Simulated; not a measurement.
# TiPd3: a listed cell, distorted in several ways, part 2 of 2

A set of self-consistent runs on TiPd3 under moves of single atoms, further strains and shifts, swapped elements, other functionals, to map its energy surface near the listed cell.

DFT PBE, scalar-relativistic, plane waves, PAW.

## Step 4: A single atom displaced

What differs from the listed cell: atom 4 (Pd) moved by 0.09 Å.

input.yaml reads:

```yaml
crystal:
  lattice:
    - [3.82, 0.0, 0.0]
    - [0.0, 3.82, 0.0]
    - [0.0, 0.0, 3.82]
  atoms:
    - { symbol: Ti, position: [0.0, 0.0, 0.0] }
    - { symbol: Pd, position: [0.0, 0.5, 0.5] }
    - { symbol: Pd, position: [0.5, 0.0, 0.5] }
    - { symbol: Pd, position: [0.4948403141, 0.4970445026, -0.0227984293] }
basis:
  ecutwfc: 420
kpoints:
  mp_grid: { grid: [10, 10, 10] }
hamiltonian:
  xc: pbe
scf:
  occupations: { method: gaussian, width: 0.1 }
output:
  forces: true
  stress: true
  eigenvalues: true
```

Output (excerpt; [...] marks lines left out):

```text
Warning: RAYON_NUM_THREADS=1 ignored (pool sized by the plan → 1); use --threads N
[...]
Pseudopotentials: kind: paw
Pseudopotential: Ti, paw, valence charge 12, recommended cutoff 420 eV (normal), Ti.paw
Pseudopotential: Pd, paw, valence charge 18, recommended cutoff 420 eV (normal), Pd.paw
Functional definition: PBE
[...]
Crystal: 4 atoms, lattice volume = 55.743 Å³
Basis set: ecut = 420 eV, 1045 PW (Γ), exchange–correlation on 54×54×54 points (8 copies of the dense FFT grid, shifted against one another)
Bands: 40, of which v1, the nominal top of the filled ones, is band 33 counted from 1 (32 counted from 0)
Symmetry: 1 space group operations
Space group: P1 (ITA 1), of the structure as read, at distance tolerance 3.8e-5 Å
k-points: 504 of 1000 (time reversal used)
[...]
SCF iter   1: F=—  HF=-23420.487493 eV  |F-HF|=—  |Δ(HF+E_count)|=         —  Δρ=4.75e-3  dr2=3.19e-3  ethr=1.77e-3  ⟨swp⟩=5.2  Hψ=70743  notcnv=0
[...]
SCF iter   6: F=-23420.488103 eV  HF=-23420.488103 eV  |F-HF|=2.33e-9  |Δ(HF+E_count)|=   2.50e-9  Δρ=5.04e-6  dr2=1.11e-8  ethr=1.52e-10  ⟨swp⟩=6.6  Hψ=65072  notcnv=0
[...]
SCF converged after 6 iterations
Free energy (F): -23420.488103 eV
[...]
E sigma→0 (E₀):  -23420.484626 eV
Entropy (-TS):   -0.006954 eV (-1.738 meV/atom)
Fermi energy:    21.312272 eV
[...]
--- Forces (eV/Å), atoms counted from 1 ---
  atom   1  Ti    -0.04890926    -0.02804175    -0.02955326
  atom   2  Pd    -0.15307560    -0.00002184    -0.65378820
  atom   3  Pd    -0.00010942    -0.08763370    -0.65256679
  atom   4  Pd     0.20209263     0.11569629     1.33591419
[...]
--- Stress (GPa, compression-positive) ---
       18.438350       0.000808       0.206590
        0.000808      18.422841       0.118197
        0.206590       0.118197      18.510680
  P = ⅓ Tr σ = 18.4573 GPa (184.573 kbar)
--- Band table (eV; the first three rows and the last of 504) ---
[...]
```

Wall time 23 s (1 thread of an x86-64 CPU, shared host); peak memory 1 GiB.

## Step 5: A distortion of lower symmetry

Against the listed cell: strain xx, yy, zz, yz, xz, xy = +2.1, -0.9, -0.9, +0.0, +0.0, +0.0 %; atoms moved by 0.03 Å root mean square, at most 0.04 Å.

input.yaml reads:

```yaml
crystal:
  lattice:
    - [3.9020154, 0.0, 0.0]
    - [0.0, 3.7874154, 0.0]
    - [0.0, 0.0, 3.7874154]
  atoms:
    - { symbol: Ti, position: [0.0, 0.0, 0.0] }
    - { symbol: Pd, position: [0.0, 0.5, 0.5] }
    - { symbol: Pd, position: [0.5111063892, 0.0, 0.5] }
    - { symbol: Pd, position: [0.4888936108, 0.5, 0.0] }
basis:
  ecutwfc: 420
kpoints:
  mp_grid: { grid: [10, 10, 10] }
hamiltonian:
  xc: pbe
scf:
  occupations: { method: gaussian, width: 0.1 }
output:
  forces: true
  stress: true
  eigenvalues: true
```

Output (excerpt; [...] marks lines left out):

```text
Warning: RAYON_NUM_THREADS=1 ignored (pool sized by the plan → 1); use --threads N
[...]
[... 4 set-up lines as earlier in the session ...]
[...]
Crystal: 4 atoms, lattice volume = 55.973 Å³
Basis set: ecut = 420 eV, 1069 PW (Γ), exchange–correlation on 54×54×54 points (8 copies of the dense FFT grid, shifted against one another)
Bands: 40, of which v1, the nominal top of the filled ones, is band 33 counted from 1 (32 counted from 0)
Symmetry: 8 space group operations
Space group: P-4m2 (ITA 115), of the structure as read, at distance tolerance 3.8e-5 Å
k-points: 126 of 1000 (time reversal used)
[...]
SCF iter   1: F=—  HF=-23420.540568 eV  |F-HF|=—  |Δ(HF+E_count)|=         —  Δρ=5.01e-3  dr2=4.44e-3  ethr=1.77e-3  ⟨swp⟩=5.2  Hψ=17527  notcnv=0
[...]
SCF iter   6: F=-23420.541059 eV  HF=-23420.541059 eV  |F-HF|=5.54e-9  |Δ(HF+E_count)|=   9.44e-9  Δρ=5.73e-6  dr2=1.71e-8  ethr=1.52e-10  ⟨swp⟩=6.6  Hψ=16849  notcnv=0
[...]
SCF converged after 6 iterations
Free energy (F): -23420.541059 eV
[...]
E sigma→0 (E₀):  -23420.537924 eV
Entropy (-TS):   -0.006270 eV (-1.568 meV/atom)
Fermi energy:    21.197195 eV
[...]
--- Forces (eV/Å), atoms counted from 1 ---
  atom   1  Ti    -0.00000000    -0.00000000     0.00000000
  atom   2  Pd     0.00000000    -0.00000000     0.00000000
  atom   3  Pd    -0.37162587     0.00000000     0.00000000
  atom   4  Pd     0.37162587     0.00000000     0.00000000
[...]
--- Stress (GPa, compression-positive) ---
       14.036113      -0.000000       0.000000
       -0.000000      18.597398       0.000000
        0.000000       0.000000      18.597398
  P = ⅓ Tr σ = 17.0770 GPa (170.770 kbar)
--- Band table (eV; the first three rows and the last of 126) ---
[...]
```

It took 6.1 s on 1 thread of an x86-64 CPU, shared host; peak memory 0.51 GiB.

## Step 6: One atom moved

Against the listed cell: atom 1 (Ti) moved by 0.38 Å.

input.yaml reads:

```yaml
crystal:
  lattice:
    - [3.82, 0.0, 0.0]
    - [0.0, 3.82, 0.0]
    - [0.0, 0.0, 3.82]
  atoms:
    - { symbol: Ti, position: [0.0, 0.0, 0.0981675393] }
    - { symbol: Pd, position: [0.0, 0.5, 0.5] }
    - { symbol: Pd, position: [0.5, 0.0, 0.5] }
    - { symbol: Pd, position: [0.5, 0.5, 0.0] }
basis:
  ecutwfc: 420
kpoints:
  mp_grid: { grid: [10, 10, 10] }
hamiltonian:
  xc: pbe
scf:
  occupations: { method: gaussian, width: 0.1 }
output:
  forces: true
  stress: true
  eigenvalues: true
```

Output (excerpt; [...] marks lines left out):

```text
Warning: RAYON_NUM_THREADS=1 ignored (pool sized by the plan → 1); use --threads N
[...]
[... 4 set-up lines as earlier in the session ...]
[...]
Crystal: 4 atoms, lattice volume = 55.743 Å³
Basis set: ecut = 420 eV, 1045 PW (Γ), exchange–correlation on 54×54×54 points (8 copies of the dense FFT grid, shifted against one another)
Bands: 40, of which v1, the nominal top of the filled ones, is band 33 counted from 1 (32 counted from 0)
[... 1 set-up line as earlier in the session ...]
Space group: P4mm (ITA 99), of the structure as read, at distance tolerance 3.8e-5 Å
k-points: 126 of 1000 (time reversal used)
[...]
SCF iter   1: F=—  HF=-23420.132494 eV  |F-HF|=—  |Δ(HF+E_count)|=         —  Δρ=4.76e-3  dr2=4.10e-3  ethr=1.77e-3  ⟨swp⟩=5.3  Hψ=17844  notcnv=0
[...]
SCF iter   6: F=-23420.132633 eV  HF=-23420.132633 eV  |F-HF|=9.43e-9  |Δ(HF+E_count)|=   6.64e-8  Δρ=7.28e-6  dr2=2.58e-8  ethr=1.52e-10  ⟨swp⟩=7.0  Hψ=17802  notcnv=0
[...]
SCF converged after 6 iterations
Free energy (F): -23420.132633 eV
[...]
E sigma→0 (E₀):  -23420.130809 eV
Entropy (-TS):   -0.003647 eV (-0.912 meV/atom)
Fermi energy:    21.363487 eV
[...]
--- Forces (eV/Å), atoms counted from 1 ---
  atom   1  Ti    -0.00000000     0.00000000    -2.52393239
  atom   2  Pd     0.00000000     0.00000000     1.18136457
  atom   3  Pd     0.00000000     0.00000000     1.18136457
  atom   4  Pd     0.00000000     0.00000000     0.16125984
[...]
--- Stress (GPa, compression-positive) ---
       23.261015       0.000000       0.000000
        0.000000      23.261015       0.000000
        0.000000       0.000000      24.625783
  P = ⅓ Tr σ = 23.7159 GPa (237.159 kbar)
--- Band table (eV; the first three rows and the last of 126) ---
[...]
```

It took 5.8 s on 1 thread of an x86-64 CPU, shared host; peak memory 0.52 GiB.

## Step 7: Another functional, on a distorted cell: PBEsol

The change: strain xx, yy, zz, yz, xz, xy = -2.1, -2.1, -2.1, +0.0, +0.0, +0.0 %.

input.yaml reads:

```yaml
crystal:
  lattice:
    - [3.7395126, 0.0, 0.0]
    - [0.0, 3.7395126, 0.0]
    - [0.0, 0.0, 3.7395126]
  atoms:
    - { symbol: Ti, position: [0.0, 0.0, 0.0] }
    - { symbol: Pd, position: [0.0, 0.5, 0.5] }
    - { symbol: Pd, position: [0.5, 0.0, 0.5] }
    - { symbol: Pd, position: [0.5, 0.5, 0.0] }
basis:
  ecutwfc: 420
kpoints:
  mp_grid: { grid: [12, 12, 12] }
hamiltonian:
  xc: pbesol
scf:
  occupations: { method: gaussian, width: 0.1 }
output:
  forces: true
  stress: true
  eigenvalues: true
```

Output (excerpt; [...] marks lines left out):

```text
Warning: RAYON_NUM_THREADS=1 ignored (pool sized by the plan → 1); use --threads N
[...]
[... 3 set-up lines as earlier in the session ...]
Functional definition: PBEsol
[...]
Crystal: 4 atoms, lattice volume = 52.293 Å³
Basis set: ecut = 420 eV, 1021 PW (Γ), exchange–correlation on 50×50×50 points (8 copies of the dense FFT grid, shifted against one another)
Bands: 40, of which v1, the nominal top of the filled ones, is band 33 counted from 1 (32 counted from 0)
[... 2 set-up lines as earlier in the session ...]
k-points: 84 of 1728
[...]
SCF iter   1: F=—  HF=-23196.164711 eV  |F-HF|=—  |Δ(HF+E_count)|=         —  Δρ=1.22e-2  dr2=5.87e-2  ethr=1.77e-3  ⟨swp⟩=5.4  Hψ=11898  notcnv=0
[...]
SCF iter   6: F=-23196.146622 eV  HF=-23196.146622 eV  |F-HF|=4.39e-8  |Δ(HF+E_count)|=   2.35e-7  Δρ=8.66e-6  dr2=6.22e-8  ethr=1.52e-10  ⟨swp⟩=7.3  Hψ=12361  notcnv=0
[...]
SCF converged after 6 iterations
Free energy (F): -23196.146622 eV
[...]
E sigma→0 (E₀):  -23196.144404 eV
Entropy (-TS):   -0.004435 eV (-1.109 meV/atom)
Fermi energy:    22.898893 eV
[...]
--- Forces (eV/Å), atoms counted from 1 ---
  atom   1  Ti    -0.00000000    -0.00000000    -0.00000000
  atom   2  Pd     0.00000000     0.00000000    -0.00000000
  atom   3  Pd     0.00000000    -0.00000000    -0.00000000
  atom   4  Pd     0.00000000    -0.00000000     0.00000000
[...]
--- Stress (GPa, compression-positive) ---
       26.912441       0.000000       0.000000
        0.000000      26.912441       0.000000
        0.000000       0.000000      26.912441
  P = ⅓ Tr σ = 26.9124 GPa (269.124 kbar)
--- Band table (eV; the first three rows and the last of 84) ---
[...]
```

It took 2.4 s on 1 thread of an x86-64 CPU, shared host; peak memory 0.47 GiB.

## Step 8: Results

This closing draws on all 2 parts.

| step | case | energy (meV/atom) | pressure (GPa) | largest force (eV/Å) | gap on the mesh (eV) |
| --- | --- | --- | --- | --- | --- |
| 3 | substitution of an element, cell strained: Ti → Co | n/a | 30.8 | 0.00 | 0.00 |
| 4 | a single atom displaced | +0.0 | 18.5 | 1.36 | 0.00 |
| 5 | a distortion of lower symmetry | -13.3 | 17.1 | 0.37 | 0.00 |
| 6 | one atom moved | +88.5 | 23.7 | 2.52 | 0.00 |
| 7 | another functional, on a distorted cell: PBEsol | n/a | 26.9 | 0.00 | 0.00 |

Energies are counted from step 4, with the smearing taken to zero. Other atoms or functionals have another zero of energy (n/a). A gap of 0.00 means none on the mesh at this level.

**Reading.** Among the distorted cells of the listed formula and level the largest force, 2.52 eV/Å, acts on Ti1 in step 6. The distorted cells of the listed formula and level show no gap on the mesh.
